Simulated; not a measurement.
# AlGaN2: a line through an energy map

One line of a two-coordinate grid on AlGaN2 (P-4m2, No. 115; 8 atoms in the cell): shift of Al1 along [0 0 1] is varied, at shift of Al1 along [1 0 0] = −0.235 Å.

Program: an electronic-structure code. Level of theory: DFT PBEsol, scalar-relativistic, plane waves, PAW. These are calculated values, not measurements.

6 further runs of the same task are left out: 6 set aside as unsound or not needed. Runs told in other sessions of the task aren't counted.

## Step 1: Starting point

The structure is tetragonal, space group P-4m2 (No. 115). The conventional cell has a = 3.143 Å, b = 3.143 Å, c = 4.423 Å, α = 90.00°, β = 90.00°, γ = 90.00°. Al (site symmetry -4m2) has 4 N at 1.90 Å in its first shell of neighbours. Ga (site symmetry -4m2) is surrounded by 4 N at 1.95 Å. N (site symmetry 2mm) is surrounded by 2 Al at 1.90 Å and 2 Ga at 1.95 Å.

Coordinates:

```cif
data_structure
_symmetry_space_group_name_H-M 'P 1'
_symmetry_Int_Tables_number 1
_cell_length_a 3.1426
_cell_length_b 3.1426
_cell_length_c 4.4230
_cell_angle_alpha 90.000
_cell_angle_beta 90.000
_cell_angle_gamma 90.000
_cell_volume 43.68
loop_
_atom_site_label
_atom_site_type_symbol
_atom_site_fract_x
_atom_site_fract_y
_atom_site_fract_z
_atom_site_occupancy
Al1 Al 0.50000 0.50000 0.50000 1
Ga1 Ga 0.00000 0.00000 0.00000 1
N1 N 0.50000 0.00000 0.73960 1
N2 N 0.00000 0.50000 0.26040 1
```

It goes back to an entry of the Materials Project, which need not be the stable form.

It is the result of an earlier relaxation at this level (volume 10.92 Å³/atom; gap on the mesh: 2.78 eV).

## Step 2: What is varied

Atoms count from 1 in the order of the input.

One atom moved over a plane, all else fixed.

The axes are (1) shift of Al1 along [1 0 0]: 9 values from −0.470 Å; (2) shift of Al1 along [0 0 1]: 9 values from −0.470 Å.

Nothing else is relaxed (all other atoms fixed). Energies count from the relaxed crystal. Points are written as (first, second).

## Step 3: Grid point (−0.235 Å, −0.470 Å)

File input.yaml:

```yaml
crystal:
  lattice:
    - [0.0, 0.0, 4.4229814814]
    - [3.1426171979, 3.1426171979, 0.0]
    - [-3.1426171979, 3.1426171979, 0.0]
  atoms:
    - { symbol: Al, position: [0.3937368375, 0.4626107818, 0.0373892182] }
    - { symbol: Al, position: [0.5, 0.0, 0.5] }
    - { symbol: Ga, position: [0.0, 0.5, 0.5] }
    - { symbol: Ga, position: [0.0, 0.0, 0.0] }
    - { symbol: "N", position: [0.7396036575, 0.25, 0.75] }
    - { symbol: "N", position: [0.7396036575, 0.75, 0.25] }
    - { symbol: "N", position: [0.2603963425, 0.75, 0.75] }
    - { symbol: "N", position: [0.2603963425, 0.25, 0.25] }
basis:
  ecutwfc: 420
kpoints:
  mp_grid: { grid: [6, 6, 6] }
hamiltonian:
  xc: pbesol
  pseudopotentials: { kind: paw, paw: { folder: soft_1 } }
scf:
  occupations: { method: gaussian, width: 0.05 }
output:
  forces: true
  stress: true
  eigenvalues: true
```

Started as:

```sh
$ dft run input.yaml --threads 2 --pin off --max-ram 4096MiB --backend cpu --events-out ev --progress --plain --runs-dir out
```

The program printed, cut to the lines that bear on the results:

```text
Warning: <dir> the record states the generating functional pbe (its physics header spells it `PBE`), which answers neither for hamiltonian.xc's functional nor for the pbesol family's — results may be inconsistent (PPs are generated against a specific XC)
[...]
Warning: RAYON_NUM_THREADS=2 ignored (pool sized by the plan → 2); use --threads N
[...]
Pseudopotentials: kind: paw
Pseudopotential: Al, paw, valence charge 3, recommended cutoff 420 eV (normal), <dir>
Pseudopotential: Ga, paw, valence charge 13, recommended cutoff 420 eV (normal), <dir>
Pseudopotential: N, paw, valence charge 5, recommended cutoff 420 eV (normal), <dir>
Functional definition: PBEsol
[...]
Crystal: 8 atoms, lattice volume = 87.363 Å³
Basis set: ecut = 420 eV, 1743 PW (Γ), exchange–correlation on 60×60×60 points (8 copies of the dense FFT grid, shifted against one another)
Bands: 34, of which v1, the nominal top of the filled ones, is band 26 counted from 1 (25 counted from 0)
Symmetry: 2 space group operations
Space group: Cm (ITA 8), of the structure as read, at distance tolerance 4.4e-5 Å
k-points: 68 of 216 (time reversal used)
[...]
SCF iter   1: F=—  HF=-10058.136193 eV  |F-HF|=—  |Δ(HF+E_count)|=         —  Δρ=1.30e-1  dr2=1.42e1  ethr=3.10e-3  ⟨swp⟩=6.4  Hψ=10015  notcnv=0  defer=5
[...]
SCF iter  10: F=-10053.649624 eV  HF=-10053.649624 eV  |F-HF|=1.26e-9  |Δ(HF+E_count)|=   4.99e-8  Δρ=3.78e-6  dr2=1.12e-8  ethr=1.92e-10  ⟨swp⟩=8.8  Hψ=8540  notcnv=0
[...]
SCF converged after 10 iterations
Free energy (F): -10053.649624 eV
[...]
E sigma→0 (E₀):  -10053.649624 eV
Fermi energy:    9.552172 eV
[...]
--- Forces (eV/Å), atoms counted from 1 ---
  atom   1  Al    17.03827795     0.00000000    11.37560622
  atom   2  Al    -0.83852667     0.00000000     1.14988650
  atom   3  Ga    -0.23019009     0.95095071    -1.97894882
  atom   4  Ga    -0.23019009    -0.95095071    -1.97894882
  atom   5  N     -0.29210570     0.35442808    -0.71743541
  atom   6  N     -0.29210570    -0.35442808    -0.71743541
  atom   7  N     -0.54518177     0.00000000    -0.41628275
  atom   8  N    -14.60987696     0.00000000    -6.71641303
[...]
--- Stress (GPa, compression-positive) ---
       34.354467       0.000000      14.778394
        0.000000       1.405998      -0.000000
       14.778402      -0.000000       1.872998
  P = ⅓ Tr σ = 12.5445 GPa (125.445 kbar)
--- Band table (eV; the first three rows and the last of 68) ---
[...]
```

It took 20 s on 2 threads of Arm Neoverse N1, shared host; peak memory 0.41 GiB.

Energy on the map's scale: 3.85 eV.

## Step 4: Point (−0.235 Å, −0.352 Å)

input.yaml: that of step 3 with these lines changed.

```diff
@@ -6,3 +6,3 @@
   atoms:
-    - { symbol: Al, position: [0.3937368375, 0.4626107818, 0.0373892182] }
+    - { symbol: Al, position: [0.4203026281, 0.4626107818, 0.0373892182] }
     - { symbol: Al, position: [0.5, 0.0, 0.5] }
```

Started as:

```sh
$ dft run input.yaml --threads 2 --pin off --max-ram 4096MiB --backend cpu --events-out ev --progress --plain --runs-dir out
```

The program printed, cut to the lines that bear on the results:

```text
Warning: <dir> the record states the generating functional pbe (its physics header spells it `PBE`), which answers neither for hamiltonian.xc's functional nor for the pbesol family's — results may be inconsistent (PPs are generated against a specific XC)
[...]
Warning: RAYON_NUM_THREADS=2 ignored (pool sized by the plan → 2); use --threads N
[...]
Pseudopotentials: kind: paw
Pseudopotential: Al, paw, valence charge 3, recommended cutoff 420 eV (normal), <dir>
Pseudopotential: Ga, paw, valence charge 13, recommended cutoff 420 eV (normal), <dir>
Pseudopotential: N, paw, valence charge 5, recommended cutoff 420 eV (normal), <dir>
Functional definition: PBEsol
[...]
Crystal: 8 atoms, lattice volume = 87.363 Å³
Basis set: ecut = 420 eV, 1743 PW (Γ), exchange–correlation on 60×60×60 points (8 copies of the dense FFT grid, shifted against one another)
Bands: 34, of which v1, the nominal top of the filled ones, is band 26 counted from 1 (25 counted from 0)
Symmetry: 2 space group operations
[...]
SCF iter  10: F=-10054.886630 eV  HF=-10054.886630 eV  |F-HF|=8.06e-9  |Δ(HF+E_count)|=   3.31e-8  Δρ=5.13e-6  dr2=2.28e-8  ethr=1.92e-10  ⟨swp⟩=9.4  Hψ=8667  notcnv=0
[...]
SCF converged after 10 iterations
Free energy (F): -10054.886630 eV
[...]
E sigma→0 (E₀):  -10054.886630 eV
Fermi energy:    9.585706 eV
[...]
--- Forces (eV/Å), atoms counted from 1 ---
  atom   1  Al    13.14702683     0.00000000     9.55623340
  atom   2  Al    -0.89173308     0.00000000     0.90305188
  atom   3  Ga    -0.18664780     0.91186060    -1.51700251
  atom   4  Ga    -0.18664780    -0.91186060    -1.51700251
  atom   5  N     -0.32422208     0.42970716    -0.72355890
  atom   6  N     -0.32422208    -0.42970716    -0.72355890
  atom   7  N     -0.69907680     0.00000000    -0.24530221
  atom   8  N    -10.53437669     0.00000000    -5.73282355
[...]
--- Stress (GPa, compression-positive) ---
       23.260306       0.000000      12.686605
        0.000000      -0.339895      -0.000000
       12.686606      -0.000000       3.253797
  P = ⅓ Tr σ = 8.7247 GPa (87.247 kbar)
--- Band table (eV; the first three rows and the last of 68) ---
[...]
```

Run time: 20 s. Hardware: 2 threads of Arm Neoverse N1, shared host; peak memory 0.41 GiB.

Energy on the map's scale: 2.62 eV.

## Step 5: Variant: symmetry.detect false, ecutwfc left out

input.yaml: that of step 4 with these lines changed.

```diff
@@ -14,4 +14,3 @@
     - { symbol: "N", position: [0.2603963425, 0.25, 0.25] }
-basis:
-  ecutwfc: 420
+  symmetry: { detect: false }
 kpoints:
@@ -25,3 +24,3 @@
   forces: true
+  eigenvalues: true
   stress: true
-  eigenvalues: true
```

Started as:

```sh
$ dft run input.yaml --threads 2 --pin off --max-ram 4096MiB --backend cpu --events-out ev --progress --plain --runs-dir out
```

The program printed, cut to the lines that bear on the results:

```text
Warning: <dir> the record states the generating functional pbe (its physics header spells it `PBE`), which answers neither for hamiltonian.xc's functional nor for the pbesol family's — results may be inconsistent (PPs are generated against a specific XC)
[...]
Warning: RAYON_NUM_THREADS=2 ignored (pool sized by the plan → 2); use --threads N
[...]
Pseudopotentials: kind: paw
Pseudopotential: Al, paw, valence charge 3, recommended cutoff 420 eV (normal), <dir>
Pseudopotential: Ga, paw, valence charge 13, recommended cutoff 420 eV (normal), <dir>
Pseudopotential: N, paw, valence charge 5, recommended cutoff 420 eV (normal), <dir>
Functional definition: PBEsol
[...]
Crystal: 8 atoms, lattice volume = 87.363 Å³
Basis set: ecut = 420 eV, 1743 PW (Γ), exchange–correlation on 60×60×60 points (8 copies of the dense FFT grid, shifted against one another)
Bands: 34, of which v1, the nominal top of the filled ones, is band 26 counted from 1 (25 counted from 0)
Symmetry: 1 space group operations
k-points: 112 of 216 (time reversal used)
[...]
SCF iter  10: F=-10054.886630 eV  HF=-10054.886630 eV  |F-HF|=7.80e-9  |Δ(HF+E_count)|=   3.33e-8  Δρ=5.09e-6  dr2=2.24e-8  ethr=1.92e-10  ⟨swp⟩=9.7  Hψ=14386  notcnv=0
[...]
SCF converged after 10 iterations
Free energy (F): -10054.886630 eV
[...]
E sigma→0 (E₀):  -10054.886630 eV
Fermi energy:    9.585706 eV
[...]
--- Forces (eV/Å), atoms counted from 1 ---
  atom   1  Al    13.14702634     0.00000007     9.55623269
  atom   2  Al    -0.89173319    -0.00000004     0.90305090
  atom   3  Ga    -0.18664773     0.91186055    -1.51700178
  atom   4  Ga    -0.18664792    -0.91186071    -1.51700202
  atom   5  N     -0.32422191     0.42970735    -0.72355892
  atom   6  N     -0.32422220    -0.42970743    -0.72355889
  atom   7  N     -0.69907673    -0.00000019    -0.24530230
  atom   8  N    -10.53437709     0.00000031    -5.73282356
[...]
--- Stress (GPa, compression-positive) ---
       23.260304       0.000000      12.686605
        0.000000      -0.339895       0.000000
       12.686606       0.000000       3.253796
  P = ⅓ Tr σ = 8.7247 GPa (87.247 kbar)
--- Band table (eV; the first three rows and the last of 112) ---
[...]
```

It took 33 s on 2 threads of Arm Neoverse N1, shared host; peak memory 0.49 GiB.

```
    run     ending  energy change  pressure (GPa)  gap (eV)  force (eV/Å)  cycles  time
 step 4  converged              0             8.7      2.06         16.25      10  20 s
variant  converged   0.0 meV/atom             8.7      2.06         16.25      10  33 s
```

Energy and cycle count are those of the reference, so the change (use of symmetry) left the result and the number of cycles as they were. Cost: 33 s against 20 s.

## Step 6: Point (−0.235 Å, −0.235 Å)

input.yaml: that of step 4 with these lines changed.

```diff
@@ -6,3 +6,3 @@
   atoms:
-    - { symbol: Al, position: [0.4203026281, 0.4626107818, 0.0373892182] }
+    - { symbol: Al, position: [0.4468684187, 0.4626107818, 0.0373892182] }
     - { symbol: Al, position: [0.5, 0.0, 0.5] }
```

Started as:

```sh
$ dft run input.yaml --threads 2 --pin off --max-ram 4096MiB --backend cpu --events-out ev --progress --plain --runs-dir out
```

The program printed, cut to the lines that bear on the results:

```text
[...]
SCF converged after 10 iterations
Free energy (F): -10055.872218 eV
[...]
E sigma→0 (E₀):  -10055.872218 eV
Fermi energy:    9.603887 eV
[...]
--- Forces (eV/Å), atoms counted from 1 ---
  atom   1  Al     9.86283287     0.00000000     7.14618195
  atom   2  Al    -0.94423517     0.00000000     0.61506639
  atom   3  Ga    -0.15893441     0.89117377    -1.02230409
  atom   4  Ga    -0.15893441    -0.89117377    -1.02230409
  atom   5  N     -0.33749479     0.43901166    -0.61982466
  atom   6  N     -0.33749479    -0.43901166    -0.61982466
  atom   7  N     -0.79379809     0.00000000    -0.05890240
  atom   8  N     -7.13188619     0.00000000    -4.41804211
[...]
--- Stress (GPa, compression-positive) ---
       14.365262       0.000000       9.969726
        0.000000      -1.446469      -0.000000
        9.969724      -0.000000       3.795493
  P = ⅓ Tr σ = 5.5714 GPa (55.714 kbar)
--- Band table (eV; the first three rows and the last of 68) ---
[...]
```

Wall time 20 s (2 threads of Arm Neoverse N1, shared host); peak memory 0.41 GiB.

Energy on the map's scale: 1.63 eV.

## Step 7: Grid point (−0.235 Å, −0.117 Å)

input.yaml: that of step 6 with these lines changed.

```diff
@@ -6,3 +6,3 @@
   atoms:
-    - { symbol: Al, position: [0.4468684187, 0.4626107818, 0.0373892182] }
+    - { symbol: Al, position: [0.4734342094, 0.4626107818, 0.0373892182] }
     - { symbol: Al, position: [0.5, 0.0, 0.5] }
```

Started as:

```sh
$ dft run input.yaml --threads 2 --pin off --max-ram 4096MiB --backend cpu --events-out ev --progress --plain --runs-dir out
```

The program printed, cut to the lines that bear on the results:

```text
Warning: <dir> the record states the generating functional pbe (its physics header spells it `PBE`), which answers neither for hamiltonian.xc's functional nor for the pbesol family's — results may be inconsistent (PPs are generated against a specific XC)
[...]
Warning: RAYON_NUM_THREADS=2 ignored (pool sized by the plan → 2); use --threads N
[...]
Pseudopotentials: kind: paw
Pseudopotential: Al, paw, valence charge 3, recommended cutoff 420 eV (normal), <dir>
Pseudopotential: Ga, paw, valence charge 13, recommended cutoff 420 eV (normal), <dir>
Pseudopotential: N, paw, valence charge 5, recommended cutoff 420 eV (normal), <dir>
Functional definition: PBEsol
[...]
Crystal: 8 atoms, lattice volume = 87.363 Å³
Basis set: ecut = 420 eV, 1743 PW (Γ), exchange–correlation on 60×60×60 points (8 copies of the dense FFT grid, shifted against one another)
Bands: 34, of which v1, the nominal top of the filled ones, is band 26 counted from 1 (25 counted from 0)
Symmetry: 2 space group operations
[...]
SCF iter  10: F=-10056.554006 eV  HF=-10056.554006 eV  |F-HF|=2.61e-8  |Δ(HF+E_count)|=   6.84e-8  Δρ=6.48e-6  dr2=3.50e-8  ethr=1.92e-10  ⟨swp⟩=9.0  Hψ=9508  notcnv=0
[...]
SCF converged after 10 iterations
Free energy (F): -10056.554006 eV
[...]
E sigma→0 (E₀):  -10056.554006 eV
Fermi energy:    9.580765 eV
[...]
--- Forces (eV/Å), atoms counted from 1 ---
  atom   1  Al     7.24287275     0.00000000     4.42912614
  atom   2  Al    -0.99220840     0.00000000     0.29678727
  atom   3  Ga    -0.14531555     0.88628742    -0.50508442
  atom   4  Ga    -0.14531555    -0.88628742    -0.50508442
  atom   5  N     -0.32588866     0.34222329    -0.40493724
  atom   6  N     -0.32588866    -0.34222329    -0.40493724
  atom   7  N     -0.81952908     0.00000000     0.11631525
  atom   8  N     -4.48866190     0.00000000    -3.02210537
[...]
--- Stress (GPa, compression-positive) ---
        7.894453       0.000000       7.157385
        0.000000      -1.690624      -0.000000
        7.157392      -0.000000       3.664214
  P = ⅓ Tr σ = 3.2893 GPa (32.893 kbar)
--- Band table (eV; the first three rows and the last of 68) ---
[...]
```

It took 21 s on 2 threads of Arm Neoverse N1, shared host; peak memory 0.41 GiB.

Energy on the map's scale: 0.95 eV.

## Step 8: Point (−0.235 Å, 0.000 Å)

input.yaml: that of step 7 with these lines changed.

```diff
@@ -6,3 +6,3 @@
   atoms:
-    - { symbol: Al, position: [0.4734342094, 0.4626107818, 0.0373892182] }
+    - { symbol: Al, position: [0.5, 0.4626107818, 0.0373892182] }
     - { symbol: Al, position: [0.5, 0.0, 0.5] }
```

Started as:

```sh
$ dft run input.yaml --threads 2 --pin off --max-ram 4096MiB --backend cpu --events-out ev --progress --plain --runs-dir out
```

The program printed, cut to the lines that bear on the results:

```text
[...]
SCF converged after 10 iterations
Free energy (F): -10056.910320 eV
[...]
E sigma→0 (E₀):  -10056.910320 eV
Fermi energy:    9.521683 eV
[...]
--- Forces (eV/Å), atoms counted from 1 ---
  atom   1  Al     5.23803465     0.00000000     1.64099036
  atom   2  Al    -1.03169363     0.00000000    -0.03821706
  atom   3  Ga    -0.14454526     0.89560887     0.02388248
  atom   4  Ga    -0.14454526    -0.89560887     0.02388248
  atom   5  N     -0.28327844     0.09821941    -0.08759328
  atom   6  N     -0.28327844    -0.09821941    -0.08759328
  atom   7  N     -0.77767263     0.00000000     0.25776198
  atom   8  N     -2.57298038     0.00000000    -1.73303814
[...]
--- Stress (GPa, compression-positive) ---
        3.738981       0.000000       4.626313
        0.000000      -0.831026      -0.000000
        4.626331      -0.000000       3.079101
  P = ⅓ Tr σ = 1.9957 GPa (19.957 kbar)
--- Band table (eV; the first three rows and the last of 68) ---
[...]
```

Run time: 21 s. Hardware: 2 threads of Arm Neoverse N1, shared host; peak memory 0.41 GiB.

That is 0.59 eV from the zero.

## Step 9: Grid point (−0.235 Å, 0.117 Å)

input.yaml: that of step 8 with these lines changed.

```diff
@@ -6,3 +6,3 @@
   atoms:
-    - { symbol: Al, position: [0.5, 0.4626107818, 0.0373892182] }
+    - { symbol: Al, position: [0.5265657906, 0.4626107818, 0.0373892182] }
     - { symbol: Al, position: [0.5, 0.0, 0.5] }
@@ -27 +27,5 @@
   eigenvalues: true
+  write_density: true
+  write_potential: true
+  elf: true
+  volumetric_format: npy
```

Started as:

```sh
$ dft run input.yaml --threads 2 --pin off --max-ram 4096MiB --backend cpu --events-out ev --progress --plain --runs-dir out
```

The program printed, cut to the lines that bear on the results:

```text
[...]
SCF converged after 10 iterations
Free energy (F): -10056.944077 eV
[...]
E sigma→0 (E₀):  -10056.944077 eV
Fermi energy:    9.438278 eV
[...]
--- Forces (eV/Å), atoms counted from 1 ---
  atom   1  Al     3.74002022     0.00000000    -1.03450905
  atom   2  Al    -1.05958738     0.00000000    -0.37496728
  atom   3  Ga    -0.15577929     0.91877176     0.55352193
  atom   4  Ga    -0.15577929    -0.91877176     0.55352193
  atom   5  N     -0.20435975    -0.32962046     0.30924169
  atom   6  N     -0.20435975     0.32962046     0.30924169
  atom   7  N     -0.67821208     0.00000000     0.34937530
  atom   8  N     -1.28193530     0.00000000    -0.66540476
[...]
--- Stress (GPa, compression-positive) ---
        1.587131       0.000000       2.577317
        0.000000       1.359460      -0.000000
        2.577324      -0.000000       2.211865
  P = ⅓ Tr σ = 1.7195 GPa (17.195 kbar)
--- Band table (eV; the first three rows and the last of 68) ---
[...]
```

Wall time 26 s (2 threads of Arm Neoverse N1, shared host); peak memory 0.42 GiB.

Axes a, b and c in the maps are those of this run's conventional cell (a, b, c = 6.285, 6.285, 4.423 Å).

Density in a lattice plane of the grid's cell (edges 6.29 and 4.42 Å, at 0.000 of the third edge), which holds Ga and N.

Ten even steps from '0' (0.05 e/Å³) to '9' (51.28 e/Å³):
```
320000000002320000000001
000000000000000000000000
000000000000000000000000
000000000000000000000000
000000000000000000000000
000000000000000000000000
000000000000000000000000
000000000000000000000000
000000000000000000000000
000000000000000000000000
000000000000000000000000
000000000000000000000000
320000000002320000000002
950000000005950000000005
```
Columns run along the first of these edges and rows up along the second, over one cell in 24 and 14 even steps from the bottom left corner. Atoms in the plane (fractional): Ga at (0.50, 0.00), Ga at (0.00, 0.00), N at (0.25, 0.74), N at (0.75, 0.74).

ELF in the same plane.

Values, 8 rows by 12 columns:
```
0.09 0.23 0.73 0.77 0.74 0.23 0.09 0.23 0.73 0.77 0.74 0.23
0.17 0.48 0.71 0.04 0.73 0.49 0.17 0.48 0.71 0.04 0.73 0.49
0.06 0.35 0.75 0.75 0.76 0.35 0.06 0.35 0.75 0.75 0.76 0.35
0.01 0.08 0.45 0.68 0.43 0.07 0.02 0.08 0.45 0.68 0.43 0.07
0.06 0.05 0.08 0.13 0.07 0.05 0.06 0.05 0.08 0.13 0.07 0.05
0.17 0.15 0.09 0.04 0.08 0.15 0.17 0.15 0.09 0.04 0.08 0.15
0.09 0.20 0.16 0.09 0.15 0.20 0.09 0.20 0.16 0.09 0.15 0.20
0.46 0.09 0.27 0.46 0.27 0.09 0.29 0.09 0.27 0.46 0.26 0.09
```
Columns run along the first of these edges and rows up along the second, over one cell in 12 and 8 even steps from the bottom left corner. Atoms in the plane (fractional): Ga at (0.50, 0.00), Ga at (0.00, 0.00), N at (0.25, 0.74), N at (0.75, 0.74).

Both are smooth fields of the valence electrons: close to the nuclei they are not physical.

The highest ELF values outside the cores: 0.90 on the N–Al line, 0.7 Å from N; 0.83 on the N–Ga line, 0.7 Å from N; 0.83 in the shell around N, 0.7 Å from N.

On the map this point reads 0.56 eV.

[end of part 1 of 2]
